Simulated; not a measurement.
# BN: H on a N site, part 2 of 3

What does H on a N site do to the electrons of BN (R3m host)? The defect is relaxed in a supercell and its densities are compared with the perfect crystal's.

DFT PBE, scalar-relativistic, plane waves, PAW.

## 3. Relaxing the defect cell

Atoms within 3.2 Å of the site are nudged at random by about 0.03 Å, and the nearest get small starting moments, so that symmetry and spin can break.

The input, input.yaml:

```yaml
crystal:
  lattice:
    - [-5.004487, -2.889342, 6.745869]
    - [5.004487, -2.889342, 6.745869]
    - [0.0, 5.778684, 6.745869]
  atoms:
    - { symbol: B, position: [0.999836, 0.499836, 0.499836] }
    - { symbol: B, position: [0.249836, 0.749836, 0.499836] }
    - { symbol: B, position: [0.249836, 0.499836, 0.749836] }
    - { symbol: B, position: [0.499836, 0.499836, 0.499836] }
    - { symbol: B, position: [0.749836, 0.749836, 0.499836] }
    - { symbol: B, position: [0.999836, 0.999836, 0.499836] }
    - { symbol: B, position: [0.249836, 0.249836, 0.499836] }
    - { symbol: B, position: [0.749836, 0.499836, 0.749836] }
    - { symbol: B, position: [0.999836, 0.749836, 0.749836] }
    - { symbol: B, position: [0.249836, 0.999836, 0.749836] }
    - { symbol: B, position: [0.999836, 0.499836, 0.999836] }
    - { symbol: B, position: [0.249836, 0.749836, 0.999836] }
    - { symbol: B, position: [0.249836, 0.499836, 0.249836] }
    - { symbol: B, position: [0.5094387263, 0.9994101992, 0.4934651174] }
    - { symbol: B, position: [0.749836, 0.249836, 0.499836] }
    - { symbol: B, position: [0.499836, 0.749836, 0.749836] }
    - { symbol: B, position: [0.749836, 0.999836, 0.749836] }
    - { symbol: B, position: [0.999836, 0.249836, 0.749836] }
    - { symbol: B, position: [0.5007358038, 0.4995540808, 1.006856202] }
    - { symbol: B, position: [0.749836, 0.749836, 0.999836] }
    - { symbol: B, position: [0.9970234834, 1.0019121131, 1.0017849725] }
    - { symbol: B, position: [0.249836, 0.249836, 0.999836] }
    - { symbol: B, position: [0.749836, 0.499836, 0.249836] }
    - { symbol: B, position: [0.999836, 0.749836, 0.249836] }
    - { symbol: B, position: [0.249836, 0.999836, 0.249836] }
    - { symbol: B, position: [0.499836, 0.249836, 0.749836] }
    - { symbol: B, position: [0.499836, 0.999836, 0.999836] }
    - { symbol: B, position: [0.7443528504, 0.2533981781, 0.9995582797], spin: 0.5 }
    - { symbol: B, position: [0.499836, 0.749836, 0.249836] }
    - { symbol: B, position: [0.7460487146, 1.0073962301, 0.254666758], spin: 0.5 }
    - { symbol: B, position: [0.999836, 0.249836, 0.249836] }
    - { symbol: B, position: [0.5062133874, 0.2482604401, 0.2464949953], spin: 0.5 }
    - { symbol: H, position: [0.6656270026, 0.1615238112, 0.1622285329], spin: 0.5 }
    - { symbol: "N", position: [0.916381, 0.416381, 0.166381] }
    - { symbol: "N", position: [0.916381, 0.166381, 0.416381] }
    - { symbol: "N", position: [0.166381, 0.166381, 0.166381] }
    - { symbol: "N", position: [0.4243191286, 0.4182481371, 0.1659123771] }
    - { symbol: "N", position: [0.666381, 0.666381, 0.166381] }
    - { symbol: "N", position: [0.9144345687, 0.9168659226, 0.1561319472] }
    - { symbol: "N", position: [0.4131646848, 0.1628730868, 0.4195547106] }
    - { symbol: "N", position: [0.666381, 0.416381, 0.416381] }
    - { symbol: "N", position: [0.916381, 0.666381, 0.416381] }
    - { symbol: "N", position: [0.666381, 0.166381, 0.666381] }
    - { symbol: "N", position: [0.916381, 0.416381, 0.666381] }
    - { symbol: "N", position: [0.9181796214, 0.1679861636, 0.9177729291] }
    - { symbol: "N", position: [0.166381, 0.666381, 0.166381] }
    - { symbol: "N", position: [0.416381, 0.916381, 0.166381] }
    - { symbol: "N", position: [0.166381, 0.416381, 0.416381] }
    - { symbol: "N", position: [0.416381, 0.666381, 0.416381] }
    - { symbol: "N", position: [0.6657041647, 0.9174496062, 0.4162734356] }
    - { symbol: "N", position: [0.166381, 0.166381, 0.666381] }
    - { symbol: "N", position: [0.416381, 0.416381, 0.666381] }
    - { symbol: "N", position: [0.666381, 0.666381, 0.666381] }
    - { symbol: "N", position: [0.916381, 0.916381, 0.666381] }
    - { symbol: "N", position: [0.416381, 0.166381, 0.916381] }
    - { symbol: "N", position: [0.6650713798, 0.4131031387, 0.9145996266] }
    - { symbol: "N", position: [0.916381, 0.666381, 0.916381] }
    - { symbol: "N", position: [0.166381, 0.916381, 0.416381] }
    - { symbol: "N", position: [0.166381, 0.666381, 0.666381] }
    - { symbol: "N", position: [0.416381, 0.916381, 0.666381] }
    - { symbol: "N", position: [0.166381, 0.416381, 0.916381] }
    - { symbol: "N", position: [0.416381, 0.666381, 0.916381] }
    - { symbol: "N", position: [0.666381, 0.916381, 0.916381] }
    - { symbol: "N", position: [0.166381, 0.916381, 0.916381] }
magnetization:
  spin_polarized: true
basis:
  ecutwfc: 420
  fft_grid_basis: typed
kpoints:
  mp_grid: { grid: [3, 3, 3] }
hamiltonian:
  xc: pbe
  pseudopotentials: { kind: paw }
scf:
  occupations: { method: gaussian, width: 0.05 }
output:
  forces: true
  stress: false
  eigenvalues: false
  bader: false
  write_density: false
  volumetric_format: npy
  populations: true
relax:
  adjacent_minimum: "off"
  max_steps: 30
  f_tol: 0.05
```

Launch:

```sh
> dft run input.yaml --threads 4 --pin off --max-ram 10240MiB --backend cpu --events-out ev --progress --plain --runs-dir out
```

Output:

```text
settings of this run that can trade accuracy for cost: output.eigenvalues: false. Do not mix this run's numbers with those of runs without the same settings; the input reference describes each key
Warning: RAYON_NUM_THREADS=4 ignored (pool sized by the plan → 4); use --threads N
Engine: dft, aarch64-unknown-linux-gnu
Pseudopotentials: kind: paw
Pseudopotential: B, paw, valence charge 3, recommended cutoff 420 eV (normal), B.paw
Pseudopotential: H, paw, valence charge 1, recommended cutoff 420 eV (normal), H.paw
Pseudopotential: N, paw, valence charge 5, recommended cutoff 420 eV (normal), N.paw
Functional definition: PBE
  parameter kappa = 0.804
  parameter beta = 0.06672455060314922
  exchange = pbe_x(kappa = kappa, mu = beta*pi^2/3)
  correlation = pbe_c(beta = beta)
Crystal: 64 atoms, lattice volume = 585.258 Å³
Basis set: ecut = 420 eV, 11429 PW (Γ), exchange–correlation on 120×120×120 points (8 copies of the dense FFT grid, shifted against one another)
Bands: 191, of which v1, the nominal top of the filled ones, is band 126 counted from 1 (125 counted from 0)
Symmetry: 1 space group operations
Space group: P1 (ITA 1), of the structure as read, at distance tolerance 8.4e-5 Å
Magnetic group: BNS 1.1 (UNI 1), of the structure as read, at distance tolerance 8.4e-5 Å
k-points: 14 of 27 (time reversal used)
Non-local potential: B, projectors of the file, l = 0: 2, l = 1: 2, l = 2: 1
Non-local potential: H, projectors of the file, l = 0: 2, l = 1: 1
Non-local potential: N, projectors of the file, l = 0: 2, l = 1: 2, l = 2: 1
PAW form: soft (Blöchl's): semilocal exchange-correlation on the pseudo side does not see the compensation charge
PAW one-centre angular grid: B, 110 points (default); XC on 64 Gauss nodes
PAW one-centre angular grid: H, 110 points (default); XC on 64 Gauss nodes
PAW one-centre angular grid: N, 110 points (default); XC on 64 Gauss nodes
Starting moments: Σ|m| = 2 μB on 4 of 64 sites
Initial wavefunctions: pseudopotential atomic-orbital guess
Functional: x = pbe(κ = 0.804, μ = 0.2195149727645171), c = pbe(β = 0.06672455060314922)
SCF iter   1: F=—  HF=-17019.939476 eV  |F-HF|=—  |Δ(HF+E_count)|=         —  Δρ=7.17e-2 (↑7.15e-2 ↓7.17e-2)  dr2=1.18e2  dr2_m=2.34e-1  M=2.000 μB ∫|m|=2.021 μB  β_m=0.30  ethr=3.10e-3  ⟨swp⟩=6.6  Hψ=24094  notcnv=0  defer=564
preconditioner: auto → Resta (q_TF=auto, 2.371 Å⁻¹)  ε∞=3.1  [insulator: Δε(μ)=0.077 eV  Ē_g=16.712 eV  σ=0.050 eV  W_gap=0.72  n_scr=142 (ndim 8)  ℏωp=24.4 eV  f_vac=0.000  D(μ)=6.48/eV (n_scr^D=20)  ε∞_Penn≈3.1]
spin=Collinear: Resta preconditioning applied to the charge; magnetization (m = ρ↑ − ρ↓) channel mixes plain (no charge-response kernel on spin).
SCF iter   2: F=—  HF=-16992.488582 eV  |F-HF|=—  |Δ(HF+E_count)|=    2.75e1  Δρ=4.12e-2 (↑4.10e-2 ↓4.12e-2)  dr2=3.87e1  dr2_m=1.29e-1  M=2.000 μB ∫|m|=2.026 μB  β_m=0.30  ethr=3.10e-3  ⟨swp⟩=2.6  Hψ=9950  notcnv=0  defer=1603
SCF iter   3: F=—  HF=-16980.455452 eV  |F-HF|=—  |Δ(HF+E_count)|=    1.20e1  Δρ=1.96e-2 (↑1.93e-2 ↓1.96e-2)  dr2=5.99e0  dr2_m=7.01e-2  M=2.000 μB ∫|m|=2.033 μB  β_m=0.30  ethr=3.10e-3  ⟨swp⟩=2.9  Hψ=8780  notcnv=0  defer=1604
SCF iter   4: F=—  HF=-16978.566236 eV  |F-HF|=—  |Δ(HF+E_count)|=    1.89e0  Δρ=4.12e-3 (↑4.10e-3 ↓4.12e-3)  dr2=2.15e-1  dr2_m=3.82e-2  M=2.000 μB ∫|m|=2.040 μB  β_m=0.30  ethr=2.38e-3  ⟨swp⟩=2.9  Hψ=9139  notcnv=0  defer=1603
SCF iter   5: F=—  HF=-16978.636530 eV  |F-HF|=—  |Δ(HF+E_count)|=   7.03e-2  Δρ=3.30e-3 (↑3.30e-3 ↓3.10e-3)  dr2=8.80e-2  dr2_m=2.48e-2  M=2.000 μB ∫|m|=2.048 μB  β_m=0.30  ethr=8.55e-5  ⟨swp⟩=2.1  Hψ=7278  notcnv=0  defer=1603
SCF iter   6: F=—  HF=-16978.703936 eV  |F-HF|=—  |Δ(HF+E_count)|=   6.74e-2  Δρ=2.23e-3 (↑2.23e-3 ↓1.99e-3)  dr2=2.60e-2  dr2_m=1.51e-2  M=2.000 μB ∫|m|=2.056 μB  β_m=0.30  ethr=3.49e-5  ⟨swp⟩=2.0  Hψ=6506  notcnv=0  defer=1603
SCF iter   7: F=—  HF=-16978.744947 eV  |F-HF|=—  |Δ(HF+E_count)|=   4.10e-2  Δρ=1.37e-3 (↑1.37e-3 ↓1.28e-3)  dr2=1.75e-3  dr2_m=8.79e-3  M=2.000 μB ∫|m|=2.063 μB  β_m=0.30  ethr=1.03e-5  ⟨swp⟩=2.0  Hψ=7877  notcnv=0  defer=1603
Mixer restart at iter 7: flushing history
spin-set hold released at iteration 7 (site moments contracting): the magnetisation degrees of freedom join the quasi-Newton model from the next iteration; the mixer history was flushed
SCF iter   8: F=—  HF=-16978.754388 eV  |F-HF|=—  |Δ(HF+E_count)|=   9.44e-3  Δρ=1.07e-3 (↑1.07e-3 ↓9.78e-4)  dr2=9.49e-4  dr2_m=5.29e-3  M=2.000 μB ∫|m|=2.069 μB  β_m=0.65  ethr=6.94e-7  ⟨swp⟩=2.1  Hψ=6940  notcnv=0  defer=1603
SCF iter   9: F=—  HF=-16978.768459 eV  |F-HF|=—  |Δ(HF+E_count)|=   1.41e-2  Δρ=1.74e-4 (↑1.74e-4 ↓1.40e-4)  dr2=3.98e-4  dr2_m=7.89e-5  M=2.000 μB ∫|m|=2.092 μB  β_m=0.64  ethr=3.77e-7  ⟨swp⟩=3.0  Hψ=9842  notcnv=0  defer=1603
SCF iter  10: F=—  HF=-16978.768623 eV  |F-HF|=—  |Δ(HF+E_count)|=   1.63e-4  Δρ=1.48e-4 (↑1.48e-4 ↓4.65e-5)  dr2=1.43e-4  dr2_m=3.82e-5  M=2.000 μB ∫|m|=2.095 μB  β_m=0.78  ethr=1.58e-7  ⟨swp⟩=2.2  Hψ=7730  notcnv=0  defer=1603
SCF iter  11: F=—  HF=-16978.768669 eV  |F-HF|=—  |Δ(HF+E_count)|=   4.61e-5  Δρ=8.54e-5 (↑8.54e-5 ↓3.52e-5)  dr2=6.33e-5  dr2_m=1.12e-5  M=2.000 μB ∫|m|=2.096 μB  β_m=0.82  ethr=5.69e-8  ⟨swp⟩=2.0  Hψ=6540  notcnv=0  defer=1603
SCF iter  12: F=—  HF=-16978.768677 eV  |F-HF|=—  |Δ(HF+E_count)|=   8.44e-6  Δρ=4.28e-5 (↑4.28e-5 ↓8.59e-6)  dr2=1.42e-5  dr2_m=2.59e-6  M=2.000 μB ∫|m|=2.096 μB  β_m=0.79  ethr=2.48e-8  ⟨swp⟩=3.7  Hψ=12527  notcnv=0
SCF iter  13: F=-16978.768678 eV  HF=-16978.768679 eV  |F-HF|=3.20e-7  |Δ(HF+E_count)|=   1.39e-6  Δρ=1.33e-5 (↑1.33e-5 ↓3.27e-6)  dr2=1.29e-6  dr2_m=2.44e-7  M=2.000 μB ∫|m|=2.097 μB  ethr=5.64e-9  ⟨swp⟩=3.0  Hψ=11473  notcnv=0
SCF 1 converged in 13 iterations: F = -16978.768678 eV  dr2 = 1.29e-6
relax step   1: F+E_penalty+E_count = -16978.76867824 eV  Δ(F+E_penalty+E_count) = +0.000e0 eV  max|allowed force component| = 4.104e0 eV/Å  Δτ_max = 0.0000 Å  (13 SCF iters, dr2 threshold 6.25e-5 eV, accepted)
[... from here on, the SCF cycles and remarks between the steps are left out, and one step in 2 is shown ...]
relax step   2: F+E_penalty+E_count = -16979.63363873 eV  Δ(F+E_penalty+E_count) = -8.650e-1 eV  max|allowed force component| = 2.110e0 eV/Å  Δτ_max = 0.1204 Å  (6 SCF iters, dr2 threshold 1.00e-4 eV, accepted)
relax step   4: F+E_penalty+E_count = -16979.91986477 eV  Δ(F+E_penalty+E_count) = -4.709e-2 eV  max|allowed force component| = 7.859e-1 eV/Å  Δτ_max = 0.2000 Å  (7 SCF iters, dr2 threshold 1.73e-5 eV, accepted)
relax step   6: F+E_penalty+E_count = -16980.03860731 eV  Δ(F+E_penalty+E_count) = -5.872e-2 eV  max|allowed force component| = 6.091e-1 eV/Å  Δτ_max = 0.0783 Å  (5 SCF iters, dr2 threshold 1.00e-4 eV, accepted)
relax step   8: F+E_penalty+E_count = -16980.18796840 eV  Δ(F+E_penalty+E_count) = -9.823e-2 eV  max|allowed force component| = 2.764e-1 eV/Å  Δτ_max = 0.1948 Å  (6 SCF iters, dr2 threshold 1.00e-4 eV, accepted)
relax step  10: F+E_penalty+E_count = -16980.20578928 eV  Δ(F+E_penalty+E_count) = -8.923e-3 eV  max|allowed force component| = 1.676e-1 eV/Å  Δτ_max = 0.0625 Å  (5 SCF iters, dr2 threshold 2.15e-5 eV, accepted)
relax step  12: F+E_penalty+E_count = -16980.24318310 eV  Δ(F+E_penalty+E_count) = -2.693e-2 eV  max|allowed force component| = 6.580e-1 eV/Å  Δτ_max = 0.1951 Å  (7 SCF iters, dr2 threshold 9.76e-6 eV, accepted)
relax step  14: F+E_penalty+E_count = -16980.36893527 eV  Δ(F+E_penalty+E_count) = -1.072e-1 eV  max|allowed force component| = 3.141e0 eV/Å  Δτ_max = 0.2000 Å  (17 SCF iters, dr2 threshold 1.00e-4 eV, accepted)
relax step  16: F+E_penalty+E_count = -16982.03685670 eV  Δ(F+E_penalty+E_count) = -7.596e-1 eV  max|allowed force component| = 1.320e0 eV/Å  Δτ_max = 0.1949 Å  (11 SCF iters, accepted)
relax step  18: F+E_penalty+E_count = -16982.27641021 eV  Δ(F+E_penalty+E_count) = +1.028e-1 eV  max|allowed force component| = 1.367e0 eV/Å  Δτ_max = 0.1978 Å  (10 SCF iters, rejected (line search))
relax step  20: F+E_penalty+E_count = -16982.58740538 eV  Δ(F+E_penalty+E_count) = -1.433e-2 eV  max|allowed force component| = 6.810e-1 eV/Å  Δτ_max = 0.1000 Å  (8 SCF iters, accepted)
relax step  22: F+E_penalty+E_count = -16982.61778121 eV  Δ(F+E_penalty+E_count) = -9.958e-3 eV  max|allowed force component| = 5.283e-2 eV/Å  Δτ_max = 0.0500 Å  (8 SCF iters, accepted)
relax step  23: F+E_penalty+E_count = -16982.61776241 eV  Δ(F+E_penalty+E_count) = +1.880e-5 eV  max|allowed force component| = 2.161e-1 eV/Å  Δτ_max = 0.0165 Å  (7 SCF iters, rejected (line search))
[... 2 lines left out ...]
spin=Collinear: Resta preconditioning applied to the charge; magnetization (m = ρ↑ − ρ↓) channel mixes plain (no charge-response kernel on spin).
[... 1 line left out ...]
Step cancelled. What follows is not a result of the run: it is the report of the last solve that finished, which converged after 7 SCF iterations.
Magnetization: 0.0000 μB (126.0000 up, 126.0000 down)
Absolute magnetization: 0.0000 μB (∫|ρ↑−ρ↓|, with the PAW one-centre terms)
Spin contamination: 0.0000 ħ² per cell (⟨S²⟩ above its minimum at these occupations)
Per-site moments (μB) at R_I (Å): [(2.966429997551852e-9, 0.5945819377539758), (-1.1355569530705656e-9, 0.595878972136049), (2.5433367473305343e-10, 0.5958419800938363), (-3.8281597548323047e-10, 0.5961230786511024), (-4.253276118169771e-9, 0.5959332349085342), (-2.5152351761561464e-9, 0.596135576948191), (2.927005730237815e-8, 0.5959107524635561), (-3.109840030397307e-8, 0.5943333110163002), (2.8644264804096315e-10, 0.5958521150716805), (3.5092299394454023e-9, 0.5962444233347549), (3.2469392039281266e-9, 0.5955778693192333), (1.150814217761257e-8, 0.5941204226384581), (2.448999152366442e-8, 0.5944240488539345), (6.65829177617163e-8, 0.590409437604039), (-2.8204636093455535e-9, 0.5959599248806521), (7.368873158975461e-9, 0.5962313352758406), (-1.428298395797301e-9, 0.5958103815453913), (-3.957689262754027e-8, 0.5943281944032776), (3.394236815228146e-8, 0.5929599596090132), (-6.27025435930154e-9, 0.5960431506905438), (3.5442457283988257e-10, 0.5929580068469867), (-7.781077813193561e-9, 0.5960270718228755), (-1.3011436686550723e-9, 0.596329249598072), (-2.4065352782006847e-8, 0.5943941137663105), (-1.3017004614796112e-8, 0.5960879366765603), (-8.362665680025116e-10, 0.5958053794605077), (-3.02819790411964e-8, 0.5959208297079376), (-2.1750658206025052e-7, 0.49188601527240444), (-9.928223052500389e-9, 0.5960837838047457), (-5.723070201123395e-7, 0.5931775411216494), (-2.9856009088247776e-9, 0.5963431353588473), (5.159072459795072e-7, 0.5932228466643479), (-1.0568426523287766e-7, 0.49188601527240444), (-1.1168742269209443e-7, 0.5955778693192333), (1.804296822772613e-8, 0.5959690357481472), (3.108290328332083e-8, 0.5961485654162823), (-2.0825020677698352e-7, 0.6003887573985307), (2.329453922850135e-8, 0.5961354535125234), (2.207726464043151e-8, 0.600388546498986), (-2.3786926425988022e-7, 0.5932228466643479), (1.9737959951220876e-8, 0.5959599248806521), (-1.6725368004364268e-9, 0.5943941137663105), (3.682985957043413e-9, 0.5958053794605077), (-1.848579999842113e-9, 0.5945819377539758), (2.4762924557000565e-7, 0.5929580068469867), (-3.832022118893221e-8, 0.5941204226384581), (1.3386475468046225e-7, 0.5961967761445444), (-4.3498869853401205e-8, 0.5944240488539345), (7.738934536800431e-9, 0.5960837838047457), (-4.644280056271152e-8, 0.5931775411216494), (7.967559209672232e-9, 0.5953351867135498), (-5.428431110322555e-10, 0.5961226623853044), (-4.133334145419956e-9, 0.5952904380586418), (3.821418169562109e-10, 0.5961364000887166), (5.393474238980661e-8, 0.5958591572766984), (1.7797971499506914e-7, 0.5929599596090132), (-2.0059686820401258e-9, 0.5958521150716805), (1.1178301446734708e-8, 0.5960879366765603), (2.8510645925513886e-10, 0.595878972136049), (-1.600957050705687e-8, 0.590409437604039), (-2.1240484204184995e-9, 0.5958419800938363), (5.050931020892567e-9, 0.5962313352758406), (4.868726593465927e-8, 0.5958596291972728), (2.8476055286879793e-8, 0.5962444233347549)]
Free energy (F): -16982.617762 eV
Harris-Foulkes:  -16982.617762 eV  (|F-HF|=4.50e-9)
Internal energy: -16982.617762 eV  (E = F + TS)
E sigma→0 (E₀):  -16982.617762 eV
Fermi energy:    6.501926 eV
--- Per-component energies (eV) ---
  E_band       = -647.651334
  E_kinetic    = 5733.136026
  E_local      = -11150.326145  (includes V_loc(G=0)·N_el)
  E_nonlocal   = 1805.534986
  E_hartree    = 3632.014176
  E_xc         = -2894.773622
  E_vxc        = -3589.799736  (∫ρ·V_xc dr)
  E_paw        = -6489.313156  (= ΣΔE_a)
  E_vpaw       = -710.229428  (= ΣTr[D̂ρ^β])
  E_aug_tail   = 0.001700  (compensation charges beyond the density's cutoff)
  E_ewald      = -7618.891726
  E_smearing   = -0.000000  (= −TS)
  E_closure    = 0.000000  (closes the sum)
  Σ components = -16982.617762   (vs F -16982.617762, Δ=0.00e0)
--- Forces (eV/Å), atoms counted from 1 ---
  atom   1  B      0.00016105    -0.00633358    -0.00110814
  atom   2  B      0.00027493    -0.00200893    -0.00051406
  atom   3  B     -0.00117159     0.00012791     0.00075201
  atom   4  B     -0.00124750    -0.00340358    -0.00367859
  atom   5  B      0.01135625    -0.00222221    -0.00345054
  atom   6  B      0.00048091    -0.00256363    -0.00046071
  atom   7  B     -0.01334132    -0.00138744    -0.00219003
  atom   8  B      0.00737594    -0.00833259    -0.00289200
  atom   9  B      0.00213788     0.00038040     0.00080413
  atom  10  B     -0.00230219    -0.00262919    -0.00330961
  atom  11  B      0.00021896     0.01326259    -0.00770222
  atom  12  B     -0.00090135     0.00256002    -0.00112203
  atom  13  B      0.00372657    -0.00036688     0.00216576
  atom  14  B     -0.00244028    -0.00242902    -0.00352268
  atom  15  B     -0.00065685    -0.00952008    -0.00771002
  atom  16  B      0.00464623    -0.00428541    -0.00289109
  atom  17  B     -0.00332178     0.00393698     0.00282149
  atom  18  B     -0.00985246    -0.01115826    -0.00214180
  atom  19  B     -0.00577952     0.01904131     0.00774311
  atom  20  B     -0.00259972     0.00137289    -0.00168155
  atom  21  B      0.00317140     0.01869759     0.00836124
  atom  22  B      0.00263653     0.00235611    -0.00356584
  atom  23  B     -0.00326283    -0.00284789    -0.00772611
  atom  24  B      0.00014007    -0.00334880     0.00330206
  atom  25  B     -0.00107970    -0.00165943     0.00106364
  atom  26  B      0.00259970     0.00443916     0.00161927
  atom  27  B      0.00054856     0.00189714     0.00814258
  atom  28  B     -0.00470744     0.21610820     0.07938887
  atom  29  B      0.00232878    -0.00174784     0.00084196
  atom  30  B      0.06613519    -0.05155854     0.00363610
  atom  31  B      0.00289556    -0.00483331    -0.00711230
  atom  32  B     -0.06468758    -0.05123313     0.00459266
  atom  33  H     -0.00095953    -0.07905670    -0.06182049
  atom  34  N     -0.00013841    -0.01152947     0.01409587
  atom  35  N     -0.00300058     0.00313953     0.00177529
  atom  36  N     -0.00300478    -0.00403942     0.00745282
  atom  37  N      0.04961424     0.00115359    -0.00808397
  atom  38  N      0.00299068    -0.00484340     0.00823042
  atom  39  N     -0.05005703    -0.00060977    -0.01005883
  atom  40  N      0.03001937     0.01968319    -0.00689162
  atom  41  N      0.00110753     0.00127499     0.00200898
  atom  42  N     -0.00741658    -0.00192249    -0.00220228
  atom  43  N     -0.00027842    -0.00551972    -0.00565382
  atom  44  N     -0.00143918     0.01101855    -0.00321099
  atom  45  N     -0.00320364    -0.03851176     0.00935953
  atom  46  N      0.00037532     0.00272313    -0.00297329
  atom  47  N      0.00081095    -0.00432923     0.00026358
  atom  48  N      0.00792202    -0.00193009    -0.00263526
  atom  49  N     -0.00127020     0.00080914     0.00044197
  atom  50  N     -0.02734258     0.02373677    -0.00411596
  atom  51  N      0.00138547    -0.00332490    -0.00347941
  atom  52  N     -0.00114752     0.00107310     0.00074187
  atom  53  N     -0.00060608    -0.00205571    -0.00187138
  atom  54  N      0.00233656     0.00059401     0.00035446
  atom  55  N      0.00069970     0.00213573     0.00120222
  atom  56  N      0.00790099    -0.04076127     0.00640386
  atom  57  N      0.00344757     0.00224536    -0.00001643
  atom  58  N      0.00182864     0.00094378    -0.00030121
  atom  59  N      0.00009024     0.00048804    -0.00106296
  atom  60  N     -0.00041583     0.00888946     0.00196182
  atom  61  N     -0.00225594     0.00266959    -0.00080497
  atom  62  N      0.00426379     0.00135853    -0.00166716
  atom  63  N     -0.00249042     0.00225036     0.00070644
  atom  64  N     -0.00325027     0.00190530    -0.00058323
  max |Σ_I F_I| component: 3.12e-5 eV/Å
End of that report.
Error: SIGTERM received: cancelled by the caller after 2 completed SCF iterations
```

It took 74 min on 4 threads of Arm Neoverse N1, shared host.

```tsv
step	energy from step 1 (eV)	largest force component (eV/Å)
1	0.000	4.104
2	-0.865	2.110
3	-1.104	0.526
4	-1.151	0.786
5	-1.211	0.599
6	-1.270	0.609
7	-1.321	0.760
8	-1.419	0.276
9	-1.428	0.403
10	-1.437	0.168
11	-1.448	0.238
12	-1.475	0.658
13	-1.493	0.485
14	-1.600	3.141
15	-2.509	1.727
16	-3.268	1.320
17	-3.610	0.737
18	-3.508	1.367
19	-3.804	0.336
20	-3.819	0.681
21	-3.839	0.198
22	-3.849	0.053
23	-3.849	0.216
```

The walk ended before the forces met the tolerance; the lowest geometry on it is used below, as a partly relaxed defect.

[end of part 2 of 3]
